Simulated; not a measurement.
# The bromine atom (doublet): density functionals in def2-SVP

Aim: run the bromine atom (doublet) with a set of functionals in one basis and compare levels, spin and time.

Method: def2-SVP, all electrons in the functionals, frozen cores in the correlation of double hybrids and RPA; program: unnamed code, Gaussian basis.

Plan: SPW92, PBE, BLYP, revPBE, r2SCAN, B97M-V, PBE0, B3LYP, r2SCANh, r2SCAN0, BHLYP, CAM-B3LYP, wB97X-V, wB97M-V, HSE06, B2PLYP, PBE-QIDH, RPA-PBE.

### Step 1. The atom

A free atom, in its lowest state of this spin that the program finds. No spin-orbit coupling is included. The filled d shell of Br may be among the frozen orbitals whatever the setting's name suggests; the logs give the count.

1 atom, charge 0, spin multiplicity 2.

No dispersion term is added; B97M-V, wB97X-V, wB97M-V hold VV10 nonlocal correlation. B3LYP takes the VWN-RPA correlation. HSE06 is the plane-wave form.

### Step 2. SPW92 (unrestricted)

File in.yaml:

```yaml
crystal:
  periodic: [false, false, false]
  atoms:
    - {symbol: Br, position_ang: [0.000000, 0.000000, 0.000000]}
basis:
  gaussian: {orbitals: def2-SVP}
magnetization: {spin_polarized: true, initial_magnetization: 1}
hamiltonian: {xc: {name: SPW92}}
```

Started as:

```sh
$ dft run in.yaml --threads 1 --pin off --events-out ev --progress --plain --max-ram 2393MiB
```

Output:

```text
Functional definition: SPW92
  name "SPW92"
  cite "Dirac, Proc. Camb. Phil. Soc. 26, 376 (1930) doi:10.1017/S0305004100016108"
  cite "Slater, Phys. Rev. 81, 385 (1951) doi:10.1103/PhysRev.81.385"
  cite "Perdew & Wang, Phys. Rev. B 45, 13244 (1992) doi:10.1103/PhysRevB.45.13244"
  exchange = slater_x
  correlation = pw_c
300 factors; their error is unknown
mean field evaluation 1: about -69939.1691 eV, gradient 6.6e0 eV
mean field evaluation 2: about -69939.1236 eV, gradient 5.8e0 eV
mean field evaluation 4: about -69939.2223 eV, gradient 2.5e0 eV
mean field evaluation 8: about -69939.2142 eV, gradient 2.7e0 eV
mean field evaluation 16: about -69939.1691 eV, gradient 6.6e0 eV
mean field evaluation 32: about -69939.1896 eV, gradient 3.7e-5 eV
mean field -69939.18958951 eV, -2570.2178109290 hartree, gradient 2.8e-5 eV, S^2 0.750590; 2 other end points of the search recorded, 0 dependent functions left out
reference -69939.18960497 eV, -2570.2178114974 hartree; 18, 17 occupied and 14, 15 virtual orbitals, 300 factors
Total energy: -69939.18960497 eV, -2570.2178114974 hartree
```

Run time: 0.27 s. Hardware: 1 thread of Intel Xeon 6975P-C, shared host.

From the report: ⟨S²⟩ of the determinant 0.751 (pure doublet: 0.75).

### Step 3. PBE (unrestricted)

Changes to in.yaml since step 2:

```diff
@@ -7,2 +7,3 @@
 magnetization: {spin_polarized: true, initial_magnetization: 1}
-hamiltonian: {xc: {name: SPW92}}
+hamiltonian: {xc: {name: PBE}}
+output: {orbitals: {seedname: orbitals}}
```

Same command.

Output:

```text
Functional definition: PBE
  name "PBE"
  cite "Perdew, Burke & Ernzerhof, Phys. Rev. Lett. 77, 3865 (1996) doi:10.1103/PhysRevLett.77.3865"
  parent pbe
  parameter kappa = 0.804
  parameter beta = 0.06672455060314922
  exchange = pbe_x(kappa = kappa, mu = beta*pi^2/3)
  correlation = pbe_c(beta = beta)
300 factors; their error is unknown
mean field evaluation 1: about -70025.9773 eV, gradient 5.2e0 eV
mean field evaluation 2: about -70025.9167 eV, gradient 5.1e0 eV
mean field evaluation 4: about -70026.0362 eV, gradient 1.4e0 eV
mean field evaluation 8: about -70025.9790 eV, gradient 3.9e-2 eV
mean field evaluation 16: about -70025.9800 eV, gradient 6.5e-2 eV
mean field -70025.97896596 eV, -2573.4072616857 hartree, gradient 4.7e-6 eV, S^2 0.751246; 2 other end points of the search recorded, 0 dependent functions left out
reference -70025.97898278 eV, -2573.4072623039 hartree; 18, 17 occupied and 14, 15 virtual orbitals, 300 factors
Total energy: -70025.97898278 eV, -2573.4072623039 hartree
```

Run time: 0.36 s. Hardware: 1 thread of Intel Xeon 6975P-C, shared host.

From the report: ⟨S²⟩ of the determinant 0.751 (pure doublet: 0.75).

### Step 4. BLYP (unrestricted)

Changes to in.yaml since step 3:

```diff
@@ -7,3 +7,2 @@
 magnetization: {spin_polarized: true, initial_magnetization: 1}
-hamiltonian: {xc: {name: PBE}}
-output: {orbitals: {seedname: orbitals}}
+hamiltonian: {xc: {name: BLYP}}
```

The command is unchanged.

Output:

```text
Functional definition: BLYP
  name "BLYP"
  cite "Becke, Phys. Rev. A 38, 3098 (1988) doi:10.1103/PhysRevA.38.3098"
  cite "Lee, Yang & Parr, Phys. Rev. B 37, 785 (1988) doi:10.1103/PhysRevB.37.785"
  parameter beta = 0.0042
  parameter a = 0.04918
  parameter b = 0.132
  parameter c = 0.2533
  parameter d = 0.349
  exchange = b88_x(beta = beta)
  correlation = lyp_c(a = a, b = b, c = c, d = d)
300 factors; their error is unknown
mean field evaluation 1: about -70037.2919 eV, gradient 5.8e0 eV
mean field evaluation 2: about -70037.2441 eV, gradient 5.3e0 eV
mean field evaluation 4: about -70037.3367 eV, gradient 2.3e0 eV
mean field evaluation 8: about -70037.3235 eV, gradient 2.7e0 eV
mean field evaluation 16: about -70037.2919 eV, gradient 5.8e0 eV
mean field evaluation 32: about -70037.3014 eV, gradient 4.4e-5 eV
mean field -70037.30139258 eV, -2573.8233531892 hartree, gradient 9.4e-6 eV, S^2 0.750948; 4 other end points of the search recorded, 0 dependent functions left out
reference -70037.30158751 eV, -2573.8233603529 hartree; 18, 17 occupied and 14, 15 virtual orbitals, 300 factors
Total energy: -70037.30158751 eV, -2573.8233603529 hartree
```

Run time: 0.48 s. Hardware: 1 thread of Intel Xeon 6975P-C, shared host.

From the report: ⟨S²⟩ of the determinant 0.751 (pure doublet: 0.75).

### Step 5. revPBE (unrestricted)

Changes to in.yaml since step 4:

```diff
@@ -7,2 +7,2 @@
 magnetization: {spin_polarized: true, initial_magnetization: 1}
-hamiltonian: {xc: {name: BLYP}}
+hamiltonian: {xc: {name: revPBE}}
```

Same command.

Output:

```text
Functional definition: revPBE
  name "revPBE"
  cite "Zhang & Yang, Phys. Rev. Lett. 80, 890 (1998) doi:10.1103/PhysRevLett.80.890"
  cite "Perdew, Burke & Ernzerhof, Phys. Rev. Lett. 77, 3865 (1996) doi:10.1103/PhysRevLett.77.3865"
  parameter kappa = 1.245
  parameter beta = 0.06672455060314922
  exchange = pbe_x(kappa = kappa, mu = beta*pi^2/3)
  correlation = pbe_c(beta = beta)
300 factors; their error is unknown
mean field evaluation 1: about -70030.6042 eV, gradient 4.9e0 eV
mean field evaluation 2: about -70030.6649 eV, gradient 2.3e0 eV
mean field evaluation 4: about -70030.6717 eV, gradient 1.1e-1 eV
mean field evaluation 8: about -70030.6016 eV, gradient 2.5e-3 eV
mean field evaluation 16: about -70030.6016 eV, gradient 2.6e-5 eV
mean field -70030.60157152 eV, -2573.5771393068 hartree, gradient 1.9e-5 eV, S^2 0.751433; 2 other end points of the search recorded, 0 dependent functions left out
reference -70030.60159246 eV, -2573.5771400764 hartree; 18, 17 occupied and 14, 15 virtual orbitals, 300 factors
Total energy: -70030.60159246 eV, -2573.5771400764 hartree
```

Wall time 0.42 s (1 thread of Intel Xeon 6975P-C, shared host).

From the report: ⟨S²⟩ of the determinant 0.751 (pure doublet: 0.75).

### Step 6. r2SCAN (unrestricted)

Changes to in.yaml since step 5:

```diff
@@ -7,2 +7,2 @@
 magnetization: {spin_polarized: true, initial_magnetization: 1}
-hamiltonian: {xc: {name: revPBE}}
+hamiltonian: {xc: {name: r2SCAN}}
```

The command is unchanged.

Output, shortened:

```text
Functional definition: r2SCAN
  name "r2SCAN"
  cite "Furness, Kaplan, Ning, Perdew & Sun, J. Phys. Chem. Lett. 11, 8208 (2020) doi:10.1021/acs.jpclett.0c02405"
  cite "Furness, Kaplan, Ning, Perdew & Sun, J. Phys. Chem. Lett. 11, 9248 (2020) doi:10.1021/acs.jpclett.0c03077"
  parent r2scan
[...]
300 factors; their error is unknown
[...]
mean field -70036.32570699 eV, -2573.7874974051 hartree, gradient 1.7e-5 eV, S^2 0.752565; 6 other end points of the search recorded, 0 dependent functions left out
reference -70036.32571089 eV, -2573.7874975486 hartree; 18, 17 occupied and 14, 15 virtual orbitals, 300 factors
Total energy: -70036.32571089 eV, -2573.7874975486 hartree
```

It took 1.9 s on 1 thread of Intel Xeon 6975P-C, shared host.

From the report: ⟨S²⟩ of the determinant 0.753 (pure doublet: 0.75).

### Step 7. B97M-V (unrestricted)

Changes to in.yaml since step 6:

```diff
@@ -7,2 +7,2 @@
 magnetization: {spin_polarized: true, initial_magnetization: 1}
-hamiltonian: {xc: {name: r2SCAN}}
+hamiltonian: {xc: {name: B97M-V}}
```

Same command.

Output, shortened:

```text
Functional definition: B97M-V
  name "B97M-V"
  cite "Mardirossian & Head-Gordon, J. Chem. Phys. 142, 074111 (2015) doi:10.1063/1.4907719"
  cite "Becke, J. Chem. Phys. 107, 8554 (1997) doi:10.1063/1.475007"
  cite "Vydrov & Van Voorhis, J. Chem. Phys. 133, 244103 (2010) doi:10.1063/1.3521275"
  # Of w^i u^j: cxij and so on, Table III.
[...]
  gx(w, u) = cx00 + cx01*u + cx02*u^2 + (cx10 + cx11*u)*w
  gss(w, u) = css00 + css02*u^2 + css10*w + (css32*w^3 + css42*w^4)*u^2
  gos(w, u) = cos00 + cos01*u + cos03*u^3 + cos10*w + cos32*w^3*u^2
[...]
      + integral(e_c_pw_mod_opposite_spin*gos(b97_w_opposite, b97_u_opposite)) + vv10(b, c)
300 factors; their error is unknown
[...]
mean field -70024.14112205 eV, -2573.3397221678 hartree, gradient 1.7e-5 eV, S^2 0.752542; 3 other end points of the search recorded, 0 dependent functions left out
reference -70024.14114307 eV, -2573.3397229403 hartree; 18, 17 occupied and 14, 15 virtual orbitals, 300 factors
Total energy: -70024.14114307 eV, -2573.3397229403 hartree
```

It took 1.5 s on 1 thread of Intel Xeon 6975P-C, shared host.

From the report: ⟨S²⟩ of the determinant 0.753 (pure doublet: 0.75).

### Step 8. PBE0 (unrestricted)

Changes to in.yaml since step 7:

```diff
@@ -7,2 +7,3 @@
 magnetization: {spin_polarized: true, initial_magnetization: 1}
-hamiltonian: {xc: {name: B97M-V}}
+hamiltonian: {xc: {name: PBE0}}
+output: {orbitals: {seedname: orbitals}}
```

Same command.

Output:

```text
Functional definition: PBE0
  name "PBE0"
  cite "Adamo & Barone, J. Chem. Phys. 110, 6158 (1999) doi:10.1063/1.478522"
  cite "Perdew, Burke & Ernzerhof, Phys. Rev. Lett. 77, 3865 (1996) doi:10.1103/PhysRevLett.77.3865"
  parent pbe
  parameter a = 0.25
  parameter kappa = 0.804
  parameter beta = 0.06672455060314922
  exchange = (1 - a)*pbe_x(kappa = kappa, mu = beta*pi^2/3) + a*exact_x
  correlation = pbe_c(beta = beta)
223 factors; integrals over basis functions are off by at most 2.2e-4 eV
mean field evaluation 1: about -70028.4305 eV, gradient 3.5e0 eV
mean field evaluation 2: about -70028.4777 eV, gradient 1.2e0 eV
mean field evaluation 4: about -70028.4812 eV, gradient 3.6e-1 eV
mean field evaluation 8: about -70028.4815 eV, gradient 6.9e-4 eV
mean field -70028.48148608 eV, -2573.4992276039 hartree, gradient 2.8e-5 eV, S^2 0.752028; 0 other end points of the search recorded, 0 dependent functions left out
reference -70028.48149873 eV, -2573.4992280687 hartree; 18, 17 occupied and 14, 15 virtual orbitals, 223 factors
Total energy: -70028.48149873 eV, -2573.4992280687 hartree
```

Wall time 0.27 s (1 thread of Intel Xeon 6975P-C, shared host).

From the report: ⟨S²⟩ of the determinant 0.752 (pure doublet: 0.75).

### Step 9. B3LYP (unrestricted)

Changes to in.yaml since step 8:

```diff
@@ -7,3 +7,2 @@
 magnetization: {spin_polarized: true, initial_magnetization: 1}
-hamiltonian: {xc: {name: PBE0}}
-output: {orbitals: {seedname: orbitals}}
+hamiltonian: {xc: {name: B3LYP}}
```

Launched as before.

Output, shortened:

```text
Functional definition: B3LYP
  name "B3LYP"
  cite "Stephens, Devlin, Chabalowski & Frisch, J. Phys. Chem. 98, 11623 (1994) doi:10.1021/j100096a001"
  cite "Becke, Phys. Rev. A 38, 3098 (1988) doi:10.1103/PhysRevA.38.3098"
  cite "Lee, Yang & Parr, Phys. Rev. B 37, 785 (1988) doi:10.1103/PhysRevB.37.785"
  cite "Vosko, Wilk & Nusair, Can. J. Phys. 58, 1200 (1980) doi:10.1139/p80-159"
[...]
223 factors; integrals over basis functions are off by at most 2.2e-4 eV
[...]
mean field -70037.38786345 eV, -2573.8265309353 hartree, gradient 1.8e-5 eV, S^2 0.751447; 0 other end points of the search recorded, 0 dependent functions left out
reference -70037.38800762 eV, -2573.8265362335 hartree; 18, 17 occupied and 14, 15 virtual orbitals, 223 factors
Total energy: -70037.38800762 eV, -2573.8265362335 hartree
```

Wall time 0.33 s (1 thread of Intel Xeon 6975P-C, shared host).

From the report: ⟨S²⟩ of the determinant 0.751 (pure doublet: 0.75).

### Step 10. r2SCANh (unrestricted)

Changes to in.yaml since step 9:

```diff
@@ -7,2 +7,2 @@
 magnetization: {spin_polarized: true, initial_magnetization: 1}
-hamiltonian: {xc: {name: B3LYP}}
+hamiltonian: {xc: {name: r2SCANh}}
```

The command is unchanged.

Output, shortened:

```text
Functional definition: r2SCANh
  name "r2SCANh"
  cite "Bursch, Neugebauer, Ehlert & Grimme, J. Chem. Phys. 156, 134105 (2022) doi:10.1063/5.0086040"
  cite "Furness, Kaplan, Ning, Perdew & Sun, J. Phys. Chem. Lett. 11, 8208 (2020) doi:10.1021/acs.jpclett.0c02405"
  cite "Furness, Kaplan, Ning, Perdew & Sun, J. Phys. Chem. Lett. 11, 9248 (2020) doi:10.1021/acs.jpclett.0c03077"
  parent r2scan
[...]
223 factors; integrals over basis functions are off by at most 2.2e-4 eV
[...]
mean field -70036.32069152 eV, -2573.7873130901 hartree, gradient 8.5e-5 eV, S^2 0.752777; 1 other end points of the search recorded, 0 dependent functions left out
reference -70036.32069510 eV, -2573.7873132216 hartree; 18, 17 occupied and 14, 15 virtual orbitals, 223 factors
Total energy: -70036.32069510 eV, -2573.7873132216 hartree
```

Run time: 1.2 s. Hardware: 1 thread of Intel Xeon 6975P-C, shared host.

From the report: ⟨S²⟩ of the determinant 0.753 (pure doublet: 0.75).

(Continued in part 2 of 2.)
